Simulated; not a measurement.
# H5NOSSeSi: single points with varied inputs

How do the results and run time of H5NOSSeSi respond when the settings are drawn wide?

Computed with an electronic-structure code, Gaussian basis. Level: the settings change from run to run.

**1. The relaxed structure**

The geometry comes from an earlier relaxation with PBE0-D4 in a triple-zeta def2 set; it is a stationary point, not always the lowest conformer.

SMILES `N[Si](O)(S)[SeH]`, 10 atoms, charge 0, spin multiplicity 1.

Atoms are counted from 1 here; the program's logs count them from 0.

Bond lengths: N1–Si2 1.693 Å, N1–H6 1.006 Å, N1–H7 1.005 Å, Si2–O3 1.639 Å, Si2–S4 2.129 Å, Si2–Se5 2.292 Å, O3–H8 0.959 Å, S4–H9 1.345 Å, Se5–H10 1.469 Å. Angles: Si2–N1–H6 120.7°, Si2–N1–H7 121.5°, H6–N1–H7 113.3°, N1–Si2–O3 103.0°, N1–Si2–S4 111.0°, N1–Si2–Se5 117.8°, O3–Si2–S4 114.9°, O3–Si2–Se5 110.4°, S4–Si2–Se5 100.3°, Si2–O3–H8 115.2°, Si2–S4–H9 92.9°, Si2–Se5–H10 91.7°.

**2. BLYP/pcseg-2**

This run has charge +1, multiplicity 2, finite nuclei, D3(BJ) with three-body dispersion.

in.yaml

```yaml
crystal:
  periodic: [false, false, false]
  atoms:
    - {symbol: N, position_ang: [-0.356612, 1.370147, 0.362365]}
    - {symbol: Si, position_ang: [-0.040714, -0.242912, -0.041905]}
    - {symbol: O, position_ang: [0.897764, -0.756318, 1.200136]}
    - {symbol: S, position_ang: [-1.850251, -1.331944, -0.309383]}
    - {symbol: Se, position_ang: [0.987375, -0.659389, -2.047614]}
    - {symbol: H, position_ang: [0.329148, 1.921116, 0.851395]}
    - {symbol: H, position_ang: [-1.013199, 1.923946, -0.159773]}
    - {symbol: H, position_ang: [1.417651, -1.542639, 1.021914]}
    - {symbol: H, position_ang: [-2.202277, -1.197301, 0.981944]}
    - {symbol: H, position_ang: [1.914117, 0.464195, -1.856180]}
basis:
  gaussian: {orbitals: pcseg-2, nuclear_model: gaussian}
total_charge: 1
magnetization: {spin_polarized: true, initial_magnetization: 1}
hamiltonian: {xc: {name: BLYP}, dispersion: d3bjatm}
output: {forces: true}
```

The run is started by

```bash
dft run in.yaml --threads 4 --pin off --events-out ev --progress --plain --max-ram 10444MiB
```

The log of the run:

```text
Functional definition: BLYP
  name "BLYP"
  cite "Becke, Phys. Rev. A 38, 3098 (1988) doi:10.1103/PhysRevA.38.3098"
  cite "Lee, Yang & Parr, Phys. Rev. B 37, 785 (1988) doi:10.1103/PhysRevB.37.785"
  parameter beta = 0.0042
  parameter a = 0.04918
  parameter b = 0.132
  parameter c = 0.2533
  parameter d = 0.349
  exchange = b88_x(beta = beta)
  correlation = lyp_c(a = a, b = b, c = c, d = d)
1444 factors; their error is unknown
mean field evaluation 1: about -87649.8198 eV, gradient 9.1e1 eV
mean field evaluation 2: about -87338.2108 eV, gradient 2.1e2 eV
mean field evaluation 4: about -87666.6884 eV, gradient 5.2e1 eV
mean field evaluation 8: about -87680.7573 eV, gradient 2.6e0 eV
mean field evaluation 16: about -87680.7290 eV, gradient 5.1e-2 eV
mean field evaluation 32: about -87680.0720 eV, gradient 1.8e0 eV
mean field -87680.72905805 eV, -3222.2073607506 hartree, gradient 1.2e-5 eV, S^2 0.752479; 3 other end points of the search recorded, 0 dependent functions left out
the calculation of the forces begins
reference -87680.72942541 eV, -3222.2073742510 hartree; 42, 41 occupied and 199, 200 virtual orbitals, 1444 factors
Total energy: -87681.39987435 eV, -3222.2320127948 hartree
Atom 0 at    -0.356612     1.370147     0.362365 Å, force    -0.053654    -0.061208    -0.496569 eV/Å
Atom 1 at    -0.040714    -0.242912    -0.041905 Å, force     0.184286    -0.339836     0.978390 eV/Å
Atom 2 at     0.897764    -0.756318     1.200136 Å, force    -0.173941     0.430866    -0.253417 eV/Å
Atom 3 at    -1.850251    -1.331944    -0.309383 Å, force    -0.315607    -0.318419    -0.413099 eV/Å
Atom 4 at     0.987375    -0.659389    -2.047614 Å, force    -0.160520    -0.161807    -0.751698 eV/Å
Atom 5 at     0.329148     1.921116     0.851395 Å, force     0.224753     0.336443     0.464782 eV/Å
Atom 6 at    -1.013199     1.923946    -0.159773 Å, force    -0.369421     0.402530    -0.174742 eV/Å
Atom 7 at     1.417651    -1.542639     1.021914 Å, force     0.403105    -0.607322     0.219134 eV/Å
Atom 8 at    -2.202277    -1.197301     0.981944 Å, force    -0.131636     0.079046     0.339044 eV/Å
Atom 9 at     1.914117     0.464195    -1.856180 Å, force     0.392635     0.239708     0.088176 eV/Å
Dipole moment:     0.012359     0.368341     0.168337 e Å
```

Wall time 7.5 s (4 threads of Intel Xeon 6975P-C, shared host); peak memory 0.49 GiB.

Largest force 1.052 eV/Å, ⟨S²⟩ 0.752.

**3. LC-wPBE/cc-pVDZ**

Set apart from the defaults: atoms shaken by 0.15 Å, finite nuclei.

in.yaml

```yaml
crystal:
  periodic: [false, false, false]
  atoms:
    - {symbol: N, position_ang: [-0.237830, 1.424462, 0.416023]}
    - {symbol: Si, position_ang: [0.239993, 0.056297, -0.083820]}
    - {symbol: O, position_ang: [0.837011, -0.800251, 1.410749]}
    - {symbol: S, position_ang: [-1.936784, -1.285246, -0.446569]}
    - {symbol: Se, position_ang: [1.097041, -0.573384, -2.088015]}
    - {symbol: H, position_ang: [0.232299, 1.986212, 0.825782]}
    - {symbol: H, position_ang: [-1.047922, 1.935520, -0.307324]}
    - {symbol: H, position_ang: [1.399246, -1.387047, 0.947725]}
    - {symbol: H, position_ang: [-1.923852, -1.231438, 1.352963]}
    - {symbol: H, position_ang: [1.804221, 0.132106, -1.916322]}
basis:
  gaussian: {orbitals: cc-pVDZ, nuclear_model: gaussian}
hamiltonian: {xc: {name: LC-wPBE}}
output: {forces: true}
```

The command is unchanged.

The log of the run:

```text
Functional definition: LC-wPBE
  name "LC-wPBE"
  cite "Vydrov & Scuseria, J. Chem. Phys. 125, 234109 (2006) doi:10.1063/1.2409292"
  cite "Heyd & Scuseria, J. Chem. Phys. 120, 7274 (2004) doi:10.1063/1.1668634"
  cite "Ernzerhof & Perdew, J. Chem. Phys. 109, 3313 (1998) doi:10.1063/1.476928"
  cite "Perdew, Burke & Ernzerhof, Phys. Rev. Lett. 77, 3865 (1996) doi:10.1103/PhysRevLett.77.3865"
  parent pbe
  parameter omega = 0.4/bohr
  exchange = pbe_x_sr(omega) + exact_x_lr(omega)
  correlation = pbe_c
1496 factors; their error is unknown
428 factors; integrals over basis functions are off by at most 3.4e-5 eV
mean field evaluation 1: about -87648.9702 eV, gradient 6.0e1 eV
mean field evaluation 2: about -87649.1396 eV, gradient 6.3e1 eV
mean field evaluation 4: about -87656.3634 eV, gradient 2.5e0 eV
mean field evaluation 8: about -87656.3753 eV, gradient 5.6e-2 eV
mean field evaluation 16: about -87656.3239 eV, gradient 1.0e-4 eV
mean field -87656.32392119 eV, -3221.3104885135 hartree, gradient 4.8e-5 eV, S^2 0.000000; 0 other end points of the search recorded, 0 dependent functions left out
the calculation of the forces begins
reference -87656.32392120 eV, -3221.3104885137 hartree; 42, 42 occupied and 74, 74 virtual orbitals, 1496 factors
Total energy: -87656.32392120 eV, -3221.3104885137 hartree
Atom 0 at    -0.237830     1.424462     0.416023 Å, force   -12.988335    -0.506979    -8.415549 eV/Å
Atom 1 at     0.239993     0.056297    -0.083820 Å, force    -1.283380   -10.766255     0.108611 eV/Å
Atom 2 at     0.837011    -0.800251     1.410749 Å, force    -1.279528     2.990291    -2.576175 eV/Å
Atom 3 at    -1.936784    -1.285246    -0.446569 Å, force     2.312634     1.730043     4.911733 eV/Å
Atom 4 at     1.097041    -0.573384    -2.088015 Å, force   -23.603247   -23.091690    -4.659895 eV/Å
Atom 5 at     0.232299     1.986212     0.825782 Å, force     7.872820     9.988084     7.297995 eV/Å
Atom 6 at    -1.047922     1.935520    -0.307324 Å, force     3.274729    -1.962842     3.106980 eV/Å
Atom 7 at     1.399246    -1.387047     0.947725 Å, force     1.475152    -1.919556    -0.246500 eV/Å
Atom 8 at    -1.923852    -1.231438     1.352963 Å, force    -0.179783    -0.233007    -4.519725 eV/Å
Atom 9 at     1.804221     0.132106    -1.916322 Å, force    24.398939    23.771909     4.992525 eV/Å
Dipole moment:     0.777993     0.950810    -0.113572 e Å
```

Run time: 1.4 s. Hardware: 4 threads of Intel Xeon 6975P-C, shared host; peak memory 0.26 GiB.

Largest force 34.429 eV/Å, dipole 5.93 D.

**4. SPW92/def2-SVPD**

Options: finite nuclei.

in.yaml

```yaml
crystal:
  periodic: [false, false, false]
  atoms:
    - {symbol: N, position_ang: [-0.356612, 1.370147, 0.362365]}
    - {symbol: Si, position_ang: [-0.040714, -0.242912, -0.041905]}
    - {symbol: O, position_ang: [0.897764, -0.756318, 1.200136]}
    - {symbol: S, position_ang: [-1.850251, -1.331944, -0.309383]}
    - {symbol: Se, position_ang: [0.987375, -0.659389, -2.047614]}
    - {symbol: H, position_ang: [0.329148, 1.921116, 0.851395]}
    - {symbol: H, position_ang: [-1.013199, 1.923946, -0.159773]}
    - {symbol: H, position_ang: [1.417651, -1.542639, 1.021914]}
    - {symbol: H, position_ang: [-2.202277, -1.197301, 0.981944]}
    - {symbol: H, position_ang: [1.914117, 0.464195, -1.856180]}
basis:
  gaussian: {orbitals: def2-SVPD, nuclear_model: gaussian}
hamiltonian: {xc: {name: SPW92}}
```

Same command.

The log of the run:

```text
Functional definition: SPW92
  name "SPW92"
  cite "Dirac, Proc. Camb. Phil. Soc. 26, 376 (1930) doi:10.1017/S0305004100016108"
  cite "Slater, Phys. Rev. 81, 385 (1951) doi:10.1103/PhysRev.81.385"
  cite "Perdew & Wang, Phys. Rev. B 45, 13244 (1992) doi:10.1103/PhysRevB.45.13244"
  exchange = slater_x
  correlation = pw_c
1629 factors; their error is unknown
mean field evaluation 1: about -87466.3202 eV, gradient 8.4e1 eV
mean field evaluation 2: about -87362.2061 eV, gradient 2.0e2 eV
mean field evaluation 4: about -87478.5954 eV, gradient 2.1e1 eV
mean field evaluation 8: about -87479.6748 eV, gradient 3.0e-1 eV
mean field evaluation 16: about -87479.6394 eV, gradient 6.3e-4 eV
mean field -87479.63944431 eV, -3214.8174537491 hartree, gradient 1.0e-5 eV, S^2 0.000000; 0 other end points of the search recorded, 0 dependent functions left out
reference -87479.63950683 eV, -3214.8174560465 hartree; 42, 42 occupied and 133, 133 virtual orbitals, 1629 factors
Total energy: -87479.63950683 eV, -3214.8174560465 hartree
```

Wall time 0.9 s (4 threads of Intel Xeon 6975P-C, shared host); peak memory 0.27 GiB.

**5. CAM-B3LYP/cc-pVDZ**

Set apart from the defaults: D3(BJ) dispersion, relativity set to none, high accuracy.

Edit in.yaml of step 4 so:

```diff
@@ -14,3 +14,4 @@
 basis:
-  gaussian: {orbitals: def2-SVPD, nuclear_model: gaussian}
-hamiltonian: {xc: {name: SPW92}}
+  gaussian: {orbitals: cc-pVDZ}
+hamiltonian: {xc: {name: CAM-B3LYP}, dispersion: d3bj, pseudopotentials: {relativity: none}}
+accuracy: high
```

Same command.

The log of the run:

```text
Functional definition: CAM-B3LYP
  name "CAM-B3LYP"
  cite "Yanai, Tew & Handy, Chem. Phys. Lett. 393, 51 (2004) doi:10.1016/j.cplett.2004.06.011"
  cite "Iikura, Tsuneda, Yanai & Hirao, J. Chem. Phys. 115, 3540 (2001) doi:10.1063/1.1383587"
  cite "Becke, Phys. Rev. A 38, 3098 (1988) doi:10.1103/PhysRevA.38.3098"
  cite "Lee, Yang & Parr, Phys. Rev. B 37, 785 (1988) doi:10.1103/PhysRevB.37.785"
  cite "Vosko, Wilk & Nusair, Can. J. Phys. 58, 1200 (1980) doi:10.1139/p80-159"
  parameter alpha = 0.19
  parameter beta = 0.46
  parameter omega = 0.33/bohr
  parameter ac = 0.81
  # Exact exchange under (alpha + beta erf(omega r))/r, Becke's under what is left of 1/r.
  exchange = (1 - alpha - beta)*b88_x + beta*b88_x_sr(omega) + alpha*exact_x + beta*exact_x_lr(omega)
  correlation = (1 - ac)*vwn5_c + ac*lyp_c
2643 factors; integrals over basis functions are off by at most 4.6e-9 eV
507 factors; integrals over basis functions are off by at most 2.2e-9 eV
mean field evaluation 1: about -87678.7914 eV, gradient 6.3e1 eV
mean field evaluation 2: about -87675.6193 eV, gradient 7.6e1 eV
mean field evaluation 4: about -87686.1536 eV, gradient 2.4e0 eV
mean field evaluation 8: about -87686.3533 eV, gradient 3.0e-1 eV
mean field evaluation 16: about -87686.3536 eV, gradient 4.0e-5 eV
mean field -87686.35355639 eV, -3222.4140572521 hartree, gradient 9.9e-8 eV, S^2 0.000000; 0 other end points of the search recorded, 0 dependent functions left out
reference -87686.35357722 eV, -3222.4140580178 hartree; 42, 42 occupied and 74, 74 virtual orbitals, 2643 factors
Total energy: -87686.62769311 eV, -3222.4241315908 hartree
```

Run time: 4.6 s. Hardware: 4 threads of Intel Xeon 6975P-C, shared host; peak memory 0.71 GiB.

**6. HSE06/aug-cc-pVTZ**

Set apart from the defaults: unrestricted orbitals, density fitting with cc-pVTZ-jkfit, D3(BJ) with three-body dispersion, high accuracy.

Edit in.yaml of step 5 so:

```diff
@@ -14,4 +14,5 @@
 basis:
-  gaussian: {orbitals: cc-pVDZ}
-hamiltonian: {xc: {name: CAM-B3LYP}, dispersion: d3bj, pseudopotentials: {relativity: none}}
+  gaussian: {orbitals: aug-cc-pVTZ, fitting: {mean_field: cc-pVTZ-jkfit}}
+magnetization: {spin_polarized: true, initial_magnetization: 0}
+hamiltonian: {xc: {name: HSE06}, dispersion: d3bjatm}
 accuracy: high
```

The command is unchanged.

The log of the run:

```text
Functional definition: HSE06
  name "HSE06"
  cite "Heyd, Scuseria & Ernzerhof, J. Chem. Phys. 118, 8207 (2003) doi:10.1063/1.1564060"
  cite "Krukau, Vydrov, Izmaylov & Scuseria, J. Chem. Phys. 125, 224106 (2006) doi:10.1063/1.2404663"
  cite "Heyd & Scuseria, J. Chem. Phys. 120, 7274 (2004) doi:10.1063/1.1668634"
  cite "Ernzerhof & Perdew, J. Chem. Phys. 109, 3313 (1998) doi:10.1063/1.476928"
  cite "Perdew, Burke & Ernzerhof, Phys. Rev. Lett. 77, 3865 (1996) doi:10.1103/PhysRevLett.77.3865"
  parent pbe
  parameter a = 0.25
  parameter omega = 0.11/bohr
  # The whole range is PBE's own exchange, as in plane waves. The composition of these papers is wPBEh.
  exchange = pbe_x - a*pbe_x_sr(omega) + a*exact_x_sr(omega)
  correlation = pbe_c
757 factors; integrals over basis functions are off by at most 7.2e-1 eV
757 factors; integrals over basis functions are off by at most 1.5e-6 eV
mean field evaluation 1: about -87658.0242 eV, gradient 5.8e1 eV
mean field evaluation 2: about -87628.0465 eV, gradient 9.8e1 eV
mean field evaluation 4: about -87669.5552 eV, gradient 6.5e0 eV
mean field evaluation 8: about -87669.7406 eV, gradient 1.4e-1 eV
mean field evaluation 16: about -87669.7407 eV, gradient 1.1e-5 eV
mean field -87669.74068844 eV, -3221.8035456155 hartree, gradient 1.7e-8 eV, S^2 0.000000; 0 other end points of the search recorded, 0 dependent functions left out
reference -87669.74069558 eV, -3221.8035458781 hartree; 42, 42 occupied and 324, 324 virtual orbitals, 757 factors
Total energy: -87669.97226650 eV, -3221.8120559524 hartree
```

Wall time 18 s (4 threads of Intel Xeon 6975P-C, shared host); peak memory 2.1 GiB.

⟨S²⟩ 0.000.

(Part 1 of 2 ends here.)
